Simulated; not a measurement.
# HfGeTe: structure and electronic properties, part 3 of 3

This session takes HfGeTe and sets out to find the equilibrium cell.

DFT r2SCAN, scalar-relativistic, plane waves, PAW.

### 4 Relaxing cell and atoms

Contents of input.yaml:

```yaml
crystal:
  lattice:
    - [3.8849895592, 0.0, 0.0]
    - [0.0, 3.8849895592, 0.0]
    - [0.0, 0.0, 8.5190624149]
  atoms:
    - { symbol: Hf, position: [0.0, 0.5, 0.24527344] }
    - { symbol: Hf, position: [0.5, 0.0, 0.75472656] }
    - { symbol: Ge, position: [0.0, 0.0, 0.0] }
    - { symbol: Ge, position: [0.5, 0.5, 0.0] }
    - { symbol: Te, position: [0.0, 0.5, 0.6226481172] }
    - { symbol: Te, position: [0.5, 0.0, 0.3773518828] }
basis:
  ecutwfc: 500
kpoints:
  mp_grid: { grid: [10, 10, 4] }
hamiltonian:
  xc: r2scan
scf:
  occupations: { method: gaussian, width: 0.1 }
output:
  forces: true
  stress: true
  eigenvalues: true
  write_density: true
  write_potential: true
  elf: true
  volumetric_format: npy
relax:
  adjacent_minimum: "off"
  f_tol: 0.005
  max_steps: 80
  cell: { stress_tol: 0.05 }
```

Launch:

```
$ dft run input.yaml --threads 1 --pin off --max-ram 2560MiB --backend cpu --events-out ev --progress --plain --runs-dir out
```

What it wrote:

```text
Warning: RAYON_NUM_THREADS=1 ignored (pool sized by the plan → 1); use --threads N
Engine: dft, aarch64-unknown-linux-gnu
Pseudopotentials: kind: paw
Pseudopotential: Hf, paw, valence charge 26, recommended cutoff 500 eV (meta_gga), Hf.paw
Pseudopotential: Ge, paw, valence charge 14, recommended cutoff 500 eV (meta_gga), Ge.paw
Pseudopotential: Te, paw, valence charge 16, recommended cutoff 500 eV (meta_gga), Te.paw
Functional definition: r2SCAN
  parameter k0 = 0.174
  parameter k1 = 0.065
  parameter a1 = 4.9479
  exchange = r2scan_x(k0 = k0, k1 = k1, a1 = a1)
  correlation = r2scan_c
Crystal: 6 atoms, lattice volume = 128.579 Å³
Basis set: ecut = 500 eV, 3215 PW (Γ), exchange–correlation on 120×120×256 points (64 copies of the dense FFT grid, shifted against one another)
Bands: 68, of which v1, the nominal top of the filled ones, is band 56 counted from 1 (55 counted from 0)
Symmetry: 16 space group operations
Space group: P4/nmm (ITA 129), of the structure as read, at distance tolerance 5.0e-5 Å
k-points: 63 of 400
Non-local potential: Hf, projectors of the file, l = 0: 3, l = 1: 2, l = 2: 2, l = 3: 3
Non-local potential: Ge, projectors of the file, l = 0: 2, l = 1: 2, l = 2: 3, l = 3: 1
Non-local potential: Te, projectors of the file, l = 0: 2, l = 1: 2, l = 2: 2, l = 3: 2
PAW form: soft (Blöchl's): semilocal exchange-correlation on the pseudo side does not see the compensation charge
PAW frozen core: Hf, regenerated for the run's functional (the file was generated under x = pbe(κ = 0.804, μ = 0.2195149727645171), c = pbe(β = 0.06672455060314922))
PAW frozen core: Ge, regenerated for the run's functional (the file was generated under x = pbe(κ = 0.804, μ = 0.2195149727645171), c = pbe(β = 0.06672455060314922))
PAW frozen core: Te, regenerated for the run's functional (the file was generated under x = pbe(κ = 0.804, μ = 0.2195149727645171), c = pbe(β = 0.06672455060314922))
PAW one-centre angular grid: Hf, 974 points (default); XC on 160 Gauss nodes
PAW one-centre angular grid: Ge, 590 points (default); XC on 160 Gauss nodes
PAW one-centre angular grid: Te, 590 points (default); XC on 160 Gauss nodes
Initial density: superposition of atomic densities (neutral atoms: chi_scale 0, normalization atom), corrected by the library's trained network
Initial wavefunctions: pseudopotential atomic-orbital guess
Functional: x = r2scan, c = r2scan; τ floored in thin density (d = 2e-4 eV/Å³)
SCF iter   1: F=—  HF=-54065.846697 eV  |F-HF|=—  |Δ(HF+E_count)|=         —  Δρ=6.81e-3  dr2=3.35e-2  dr2_τ=6.84e-2  ethr=1.77e-3  ⟨swp⟩=5.7  Hψ=14615  notcnv=0  defer=3
preconditioner: auto → Kerker (q_TF=auto, 2.666 Å⁻¹)  [metal: Δε(μ)=0.020 eV  Ē_g=16.800 eV  σ=0.100 eV  W_gap=0.11  n_scr=38 (ndim 8)  ℏωp=28.5 eV  f_vac=0.000  D(μ)=1.28/eV (n_scr^D=2)]
SCF iter   2: F=—  HF=-54065.942793 eV  |F-HF|=—  |Δ(HF+E_count)|=   9.61e-2  Δρ=3.93e-3  dr2=2.49e-2  dr2_τ=1.75e-3  ethr=2.99e-5  ⟨swp⟩=2.3  Hψ=9166  notcnv=0  defer=298
SCF iter   3: F=—  HF=-54065.943112 eV  |F-HF|=—  |Δ(HF+E_count)|=   3.19e-4  Δρ=2.83e-3  dr2=1.09e-2  dr2_τ=3.83e-4  ethr=2.22e-5  ⟨swp⟩=2.0  Hψ=5650  notcnv=0  defer=298
SCF iter   4: F=—  HF=-54065.945826 eV  |F-HF|=—  |Δ(HF+E_count)|=   2.71e-3  Δρ=5.09e-4  dr2=3.14e-4  dr2_τ=2.45e-5  ethr=9.76e-6  ⟨swp⟩=2.0  Hψ=6383  notcnv=0  defer=298
SCF iter   5: F=—  HF=-54065.945523 eV  |F-HF|=—  |Δ(HF+E_count)|=   3.04e-4  Δρ=2.74e-4  dr2=1.19e-4  dr2_τ=3.56e-6  ethr=2.80e-7  ⟨swp⟩=2.0  Hψ=7019  notcnv=0  defer=298
SCF iter   6: F=—  HF=-54065.945548 eV  |F-HF|=—  |Δ(HF+E_count)|=   2.57e-5  Δρ=1.51e-4  dr2=4.67e-5  dr2_τ=2.88e-6  ethr=1.06e-7  ⟨swp⟩=2.0  Hψ=7524  notcnv=0  defer=298
SCF iter   7: F=—  HF=-54065.945541 eV  |F-HF|=—  |Δ(HF+E_count)|=   7.24e-6  Δρ=3.99e-5  dr2=3.88e-6  dr2_τ=1.31e-7  ethr=4.17e-8  ⟨swp⟩=2.0  Hψ=5253  notcnv=0  defer=298
SCF iter   8: F=—  HF=-54065.945542 eV  |F-HF|=—  |Δ(HF+E_count)|=   1.38e-6  Δρ=1.92e-5  dr2=8.72e-7  dr2_τ=2.62e-8  ethr=3.46e-9  ⟨swp⟩=2.0  Hψ=7517  notcnv=0  defer=298
SCF iter   9: F=-54065.945542 eV  HF=-54065.945542 eV  |F-HF|=1.48e-8  |Δ(HF+E_count)|=   1.52e-8  Δρ=4.58e-6  dr2=3.43e-8  dr2_τ=1.74e-9  ethr=8.93e-11  ⟨swp⟩=11.7  Hψ=32597  notcnv=0
SCF 1 converged in 9 iterations: F = -54065.945542 eV  dr2 = 3.43e-8
relax step   1: F+E_penalty+E_count = -54065.94554239 eV  Δ(F+E_penalty+E_count) = +0.000e0 eV  max|allowed force component| = 3.286e-2 eV/Å  Δτ_max = 0.0000 Å  P = +0.008 GPa  Ω = 128.579 Å³  (9 SCF iters, dr2 threshold 1.00e-7 eV, accepted)
[... from here on, the SCF cycles and remarks between the steps are left out ...]
relax step   2: F+E_penalty+E_count = -54065.94824444 eV  Δ(F+E_penalty+E_count) = -2.702e-3 eV  max|allowed force component| = 9.574e-2 eV/Å  Δτ_max = 0.0040 Å  P = -0.042 GPa  Ω = 128.685 Å³  energy of the carried Pulay correction = -2.130e-5 eV  (6 SCF iters, dr2 threshold 6.00e-7 eV, accepted)
relax step   3: F+E_penalty+E_count = -54065.95001061 eV  Δ(F+E_penalty+E_count) = -1.766e-3 eV  max|allowed force component| = 2.186e-2 eV/Å  Δτ_max = 0.0224 Å  P = -0.350 GPa  Ω = 129.546 Å³  energy of the carried Pulay correction = -1.940e-4 eV  (9 SCF iters, dr2 threshold 5.73e-7 eV, accepted)
relax step   4: F+E_penalty+E_count = -54065.95199468 eV  Δ(F+E_penalty+E_count) = -1.984e-3 eV  max|allowed force component| = 1.481e-2 eV/Å  Δτ_max = 0.0083 Å  P = -0.107 GPa  Ω = 129.422 Å³  energy of the carried Pulay correction = -1.690e-4 eV  (7 SCF iters, dr2 threshold 6.00e-7 eV, accepted)
relax step   5: F+E_penalty+E_count = -54066.00244229 eV  Δ(F+E_penalty+E_count) = -5.045e-2 eV  max|allowed force component| = 1.158e-1 eV/Å  Δτ_max = 0.0841 Å  P = +1.705 GPa  Ω = 129.555 Å³  energy of the carried Pulay correction = -1.957e-4 eV  (9 SCF iters, dr2 threshold 1.39e-7 eV, accepted)
relax step   6: F+E_penalty+E_count = -54066.05802897 eV  Δ(F+E_penalty+E_count) = -5.559e-2 eV  max|allowed force component| = 1.586e-1 eV/Å  Δτ_max = 0.0958 Å  P = +2.984 GPa  Ω = 131.650 Å³  energy of the carried Pulay correction = -6.110e-4 eV  (10 SCF iters, dr2 threshold 6.00e-7 eV, accepted)
relax step   7: F+E_penalty+E_count = -54065.98218094 eV  Δ(F+E_penalty+E_count) = +7.585e-2 eV  max|allowed force component| = 1.117e0 eV/Å  Δτ_max = 0.1027 Å  P = -1.623 GPa  Ω = 141.215 Å³  energy of the carried Pulay correction = -2.426e-3 eV  (8 SCF iters, dr2 threshold 6.00e-7 eV, rejected (line search))
relax step   8: F+E_penalty+E_count = -54066.11051672 eV  Δ(F+E_penalty+E_count) = -5.249e-2 eV  max|allowed force component| = 1.569e-1 eV/Å  Δτ_max = 0.0316 Å  P = +0.467 GPa  Ω = 136.292 Å³  energy of the carried Pulay correction = -1.508e-3 eV  (15 SCF iters, accepted)
relax step   9: F+E_penalty+E_count = -54066.13196515 eV  Δ(F+E_penalty+E_count) = -2.145e-2 eV  max|allowed force component| = 2.408e-2 eV/Å  Δτ_max = 0.0584 Å  P = +0.245 GPa  Ω = 139.048 Å³  energy of the carried Pulay correction = -2.026e-3 eV  (7 SCF iters, dr2 threshold 6.00e-7 eV, accepted)
relax step  10: F+E_penalty+E_count = -54066.13691832 eV  Δ(F+E_penalty+E_count) = -4.953e-3 eV  max|allowed force component| = 4.278e-3 eV/Å  Δτ_max = 0.0431 Å  P = +0.053 GPa  Ω = 141.422 Å³  energy of the carried Pulay correction = -2.463e-3 eV  (7 SCF iters, dr2 threshold 6.00e-7 eV, accepted)
relax step  11: F+E_penalty+E_count = -54066.13695018 eV  Δ(F+E_penalty+E_count) = -3.186e-5 eV  max|allowed force component| = 1.003e-3 eV/Å  Δτ_max = 0.0006 Å  P = -0.004 GPa  Ω = 141.517 Å³  energy of the carried Pulay correction = -2.481e-3 eV  (5 SCF iters, dr2 threshold 2.27e-8 eV, accepted)
relax step  12: F+E_penalty+E_count = -54066.14202746 eV  Δ(F+E_penalty+E_count) = -5.077e-3 eV  max|allowed force component| = 1.221e-3 eV/Å  Δτ_max = 0.0000 Å  P = +0.020 GPa  Ω = 141.517 Å³  stress off target by 6.82e-2 GPa  SCF on the basis re-selected at this cell (its energy is not comparable with the rows above)  (8 SCF iters)
relax step  13: F+E_penalty+E_count = -54066.14204097 eV  Δ(F+E_penalty+E_count) = -1.351e-5 eV  max|allowed force component| = 2.044e-3 eV/Å  Δτ_max = 0.0070 Å  P = -0.025 GPa  Ω = 141.933 Å³  energy of the carried Pulay correction = -7.128e-5 eV  (7 SCF iters, dr2 threshold 1.16e-8 eV, accepted)
relax step  14: F+E_penalty+E_count = -54066.14211429 eV  Δ(F+E_penalty+E_count) = -7.332e-5 eV  max|allowed force component| = 2.040e-3 eV/Å  Δτ_max = 0.0000 Å  P = -0.024 GPa  Ω = 141.933 Å³  stress off target by 2.68e-2 GPa  SCF on the basis re-selected at this cell (its energy is not comparable with the rows above)  (5 SCF iters)
basis re-selected at this cell: Δ(F+E_penalty+E_count) = -7.332e-5 eV, ΔP = +0.000 GPa vs the last step (what re-selecting the basis moved, of the pressure what is left beyond the Pulay correction that the steps carried, after the strain that the cell walked since its last selection, with what the two solves' SCF thresholds leave and, on support functions, any second-order correction that the steps lacked; it is no measure of the basis error at this ecutwfc). This SCF's stress stands 2.68e-2 GPa from its target on what of the cell is left free (relax.cell.stress_tol is 5.00e-2 GPa) and its largest allowed force component is 2.04e-3 eV/Å (relax.f_tol is 5.00e-3 eV/Å): within both
SCF converged after 5 iterations
Free energy (F): -54066.142114 eV
Harris-Foulkes:  -54066.142114 eV  (|F-HF|=7.28e-12)
Internal energy: -54066.137467 eV  (E = F + TS)
E sigma→0 (E₀):  -54066.139791 eV
Entropy (-TS):   -0.004647 eV (-0.775 meV/atom)
Fermi energy:    13.496586 eV
--- Per-component energies (eV) ---
  E_band       = -887.950698
  E_kinetic    = 1430.739677
  E_local      = -21727.234802  (includes V_loc(G=0)·N_el)
  E_nonlocal   = -2278.837232
  E_hartree    = 10584.509806
  E_xc         = -936.746100
  E_vxc        = -947.341462  (∫ρ·V_xc dr)
  E_paw        = -27342.280236  (= ΣΔE_a)
  E_vpaw       = 1415.870269  (= ΣTr[D̂ρ^β])
  E_aug_tail   = -0.000043  (compensation charges beyond the density's cutoff)
  E_vtau       = 49.832791  (kinetic-family band-sum trace: ∫τ·v_τ [+ j·A + Jᵃ·Aᵃ] dr)
  E_ewald      = -13795.329761
  E_core_change = -0.958777  (= ΣΔE_core)
  E_smearing   = -0.004647  (= −TS)
  E_closure    = -0.000000  (closes the sum)
  Σ components = -54066.142114   (vs F -54066.142114, Δ=0.00e0)
--- Forces (eV/Å), atoms counted from 1 ---
  atom   1  Hf     0.00000000     0.00000000    -0.00203968
  atom   2  Hf     0.00000000     0.00000000     0.00203968
  atom   3  Ge     0.00000000     0.00000000     0.00000000
  atom   4  Ge     0.00000000     0.00000000     0.00000000
  atom   5  Te     0.00000000     0.00000000     0.00081775
  atom   6  Te     0.00000000     0.00000000    -0.00081775
  max |Σ_I F_I| component: 1.30e-18 eV/Å
--- Stress (GPa, compression-positive) ---
       -0.023248       0.000000       0.000000
        0.000000      -0.023248       0.000000
        0.000000       0.000000      -0.026756
  P = ⅓ Tr σ = -0.0244 GPa (-0.244 kbar)
--- Band table (eV; the first three rows and the last of 63) ---
  k-point 0: bands = ["-50.9388", "-50.9388", "-24.0882", "-24.0879", "-24.0781", "-24.0778", "-24.0525", "-24.0525", "-24.0513", "-24.0513", "-24.0415", "-24.0415", "-19.0046", "-18.9968", "-18.8831", "-18.8831", "-18.8827", "-18.8827", "-11.6688", "-11.5588", "-11.4138", "-11.4013", "-11.4013", "-11.3450", "-11.3043", "-11.3043", "-11.2521", "-11.2465", "0.1745", "0.5621", "0.6075", "0.6103", "0.6103", "0.6122", "0.6122", "0.6129", "0.6149", "0.6228", "0.6229", "0.6274", "0.6274", "0.6276", "0.6276", "1.0734", "1.4777", "8.2427", "8.8692", "9.5488", "10.6492", "10.6492", "11.6454", "12.0122", "12.0659", "12.0659", "12.1319", "12.1319", "14.2708", "15.1498", "15.7124", "15.7430", "15.8067", "15.9723", "15.9723", "17.3124", "18.4198", "18.4698", "18.4698", "18.7512"]
[... 3 lines left out ...]
--- Relaxed structure (12 steps of the walk, 11 accepted, 2 SCFs on fresh bases) ---
  F+E_penalty+E_count = -54066.14211429 eV   max|allowed force component| = 2.040e-3 eV/Å   (the final SCF, on the basis selected at the relaxed cell)
  cell:  # Å, volume = 141.9333 Å³
    - [3.734789971592652, 6.161335155573612e-34, 0.0]
    - [9.126188162766928e-34, 3.734789971592652, 0.0]
    - [0.0, 0.0, 10.175409913349991]
  atoms:
    - { symbol: Hf, position: [7.810427041527065e-35, 0.5, 0.20869341765453858] }
    - { symbol: Hf, position: [0.5, -8.004073992969876e-36, 0.7913065823454611] }
    - { symbol: Ge, position: [-7.216576390435748e-35, 2.91761406840515e-35, -5.599782378155298e-19] }
    - { symbol: Ge, position: [0.5, 0.5, -5.599782378155302e-19] }
    - { symbol: Te, position: [-2.4528613849423778e-36, 0.5, 0.6603016579528165] }
    - { symbol: Te, position: [0.5, -2.8917944748794405e-35, 0.33969834204718347] }
```

Run time: 20 min. Hardware: 1 thread of Arm Neoverse V2, shared host; peak memory 1.1 GiB.

The steps of the relaxation:

| step | energy from step 1 (eV/cell) | largest force component (eV/Å) | pressure (GPa) | volume (Å³) |
| --- | --- | --- | --- | --- |
| 1 | 0.0000 | 0.0329 | 0.01 | 128.58 |
| 2 | -0.0027 | 0.0957 | -0.04 | 128.69 |
| 3 | -0.0045 | 0.0219 | -0.35 | 129.55 |
| 4 | -0.0065 | 0.0148 | -0.11 | 129.42 |
| 5 | -0.0569 | 0.1158 | 1.70 | 129.56 |
| 6 | -0.1125 | 0.1586 | 2.98 | 131.65 |
| 7 | -0.0366 | 1.1173 | -1.62 | 141.22 |
| 8 | -0.1650 | 0.1569 | 0.47 | 136.29 |
| 9 | -0.1864 | 0.0241 | 0.24 | 139.05 |
| 10 | -0.1914 | 0.0043 | 0.05 | 141.42 |
| 11 | -0.1914 | 0.0010 | 0.00 | 141.52 |
| 12 | -0.1965 | 0.0012 | 0.02 | 141.52 |
| 13 | -0.1965 | 0.0020 | -0.02 | 141.93 |
| 14 | -0.1966 | 0.0020 | -0.02 | 141.93 |

Step 1 is the start. Steps 12, 14 each repeat the geometry before them on a plane-wave basis chosen anew, so the energy can jump there without any move. Step 7 was tried and not accepted.

|  | before | after | change |
| --- | --- | --- | --- |
| a (Å) | 3.885 | 3.735 | -3.9 % |
| b (Å) | 3.885 | 3.735 | -3.9 % |
| c (Å) | 8.519 | 10.175 | +19.4 % |
| volume (Å³/atom) | 21.43 | 23.66 | +10.4 % |
| shortest distance (Å) | 2.747 | 2.641 | -3.9 % |
| space group (0.01 Å) | P4/nmm | P4/nmm | same |

Forces and stress were held to the start's 16 operations: a distortion of lower symmetry was not tested.

Density in a lattice plane of the grid's cell (edges 3.73 and 10.18 Å, at 0.000 of the third edge), which holds Hf and Ge and Te.

Ten even steps from ' ' (0.02 e/Å³) to '@' (56.72 e/Å³):
```
..              
                
        ..      
      ::++::    
      ..::..    
                
                
                
                
                
                
                
      ..::..    
        ..      
                
                
                
                
..              
@@..          ..
```
Columns run along the first of these edges and rows up along the second, over one cell in 8 and 20 even steps from the bottom left corner. Atoms in the plane (fractional): Hf at (0.50, 0.79), Ge at (1.00, 1.00), Te at (0.50, 0.34).

ELF in the same plane.

Ten even steps from '0' (0.01) to '9' (0.84):
```
13542453
77511157
75279725
31499941
21299921
21124211
11100011
00000000
00000000
00267620
02888882
05753575
16510156
26620266
25754575
33455543
75210125
77400047
13410143
21431341
```
Columns run along the first of these edges and rows up along the second, over one cell in 8 and 20 even steps from the bottom left corner. Atoms in the plane (fractional): Hf at (0.50, 0.79), Ge at (1.00, 1.00), Te at (0.50, 0.34).

Both are smooth fields of the valence electrons: close to the nuclei they are not physical.

The highest ELF values outside the cores: 0.80 beside Te, off the lines to its neighbours, 1.3 Å from Te; 0.73 beside Ge, off the lines to its neighbours, 1.2 Å from Ge; 0.72 on the Te–Hf line, 1.3 Å from Te.

### 5 Relaxation repeated from the new cell

Contents of input.yaml:

```yaml
crystal:
  lattice:
    - [3.7347899716, 0.0, 0.0]
    - [0.0, 3.7347899716, 0.0]
    - [0.0, 0.0, 10.1754099133]
  atoms:
    - { symbol: Hf, position: [0.0, 0.5, 0.2086934177] }
    - { symbol: Hf, position: [0.5, 0.0, 0.7913065823] }
    - { symbol: Ge, position: [0.0, 0.0, 0.0] }
    - { symbol: Ge, position: [0.5, 0.5, 0.0] }
    - { symbol: Te, position: [0.0, 0.5, 0.660301658] }
    - { symbol: Te, position: [0.5, 0.0, 0.339698342] }
basis:
  ecutwfc: 500
kpoints:
  mp_grid: { grid: [10, 10, 4] }
hamiltonian:
  xc: r2scan
scf:
  occupations: { method: gaussian, width: 0.1 }
output:
  forces: true
  stress: true
  eigenvalues: true
relax:
  adjacent_minimum: "off"
  f_tol: 0.005
  max_steps: 80
  cell: { stress_tol: 0.05 }
```

Launch:

```
$ dft run input.yaml --threads 1 --pin off --max-ram 2560MiB --backend cpu --events-out ev --progress --plain --runs-dir out
```

What it wrote, cut to the lines that bear on the results:

```text
Warning: RAYON_NUM_THREADS=1 ignored (pool sized by the plan → 1); use --threads N
[...]
[... 5 set-up lines as earlier in the session ...]
[...]
Crystal: 6 atoms, lattice volume = 141.933 Å³
[...]
  cell:  # Å, volume = 141.9333 Å³
    - [3.7347899716, 0.0, 0.0]
    - [0.0, 3.7347899716, 0.0]
    - [0.0, 0.0, 10.1754099133]
  atoms:
    - { symbol: Hf, position: [0.0, 0.5, 0.20869341769999997] }
    - { symbol: Hf, position: [0.5, 0.0, 0.7913065823] }
    - { symbol: Ge, position: [0.0, 0.0, 0.0] }
    - { symbol: Ge, position: [0.5, 0.5, 0.0] }
    - { symbol: Te, position: [0.0, 0.5, 0.6603016579999998] }
    - { symbol: Te, position: [0.5, 0.0, 0.339698342] }
```

Wall time 2.8 min (1 thread of Arm Neoverse V2, shared host); peak memory 1 GiB.

Relaxation path:

```csv
step,energy from step 1 (eV/cell),largest force component (eV/Å),pressure (GPa),volume (Å³)
1,0.0000,0.0021,-0.02,141.93
2,0.0000,0.0020,-0.02,141.93
```

Step 1 is the start. Step 2 repeats the geometry before it on a plane-wave basis chosen anew for that cell, so its energy need not be comparable with the rows above.

|  | before | after | change |
| --- | --- | --- | --- |
| a (Å) | 3.735 | 3.735 | 0.0 % |
| b (Å) | 3.735 | 3.735 | 0.0 % |
| c (Å) | 10.175 | 10.175 | 0.0 % |
| volume (Å³/atom) | 23.66 | 23.66 | 0.0 % |
| shortest distance (Å) | 2.641 | 2.641 | 0.0 % |
| space group (0.01 Å) | P4/nmm | P4/nmm | same |

The run keeps the 16 symmetry operations of the start, so it could not have lowered the symmetry.

### 6 Outcome

The summary covers parts 1 to 3. Changes of volume or cell count from the first structure of part 1.

| quantity | value |
| --- | --- |
| relaxed cell | a = 3.735 Å, b = 3.735 Å, c = 10.175 Å, α = 90.00°, β = 90.00°, γ = 90.00° |
| space group (0.01 Å) | P4/nmm (No. 129) |
| volume | 23.66 Å³/atom |
| formation energy (elements from runs with the same settings, not shown) | -0.76 eV/atom |

In words: Relaxation raised the volume by 11.5 %. The shape changed too: the edges of the input's cell moved by -3.5, -3.5, +19.7 %. One edge grew alone, across layers that this level holds without a dispersion term. Spin-orbit coupling is left out, which matters for the bands of Hf, Te. 
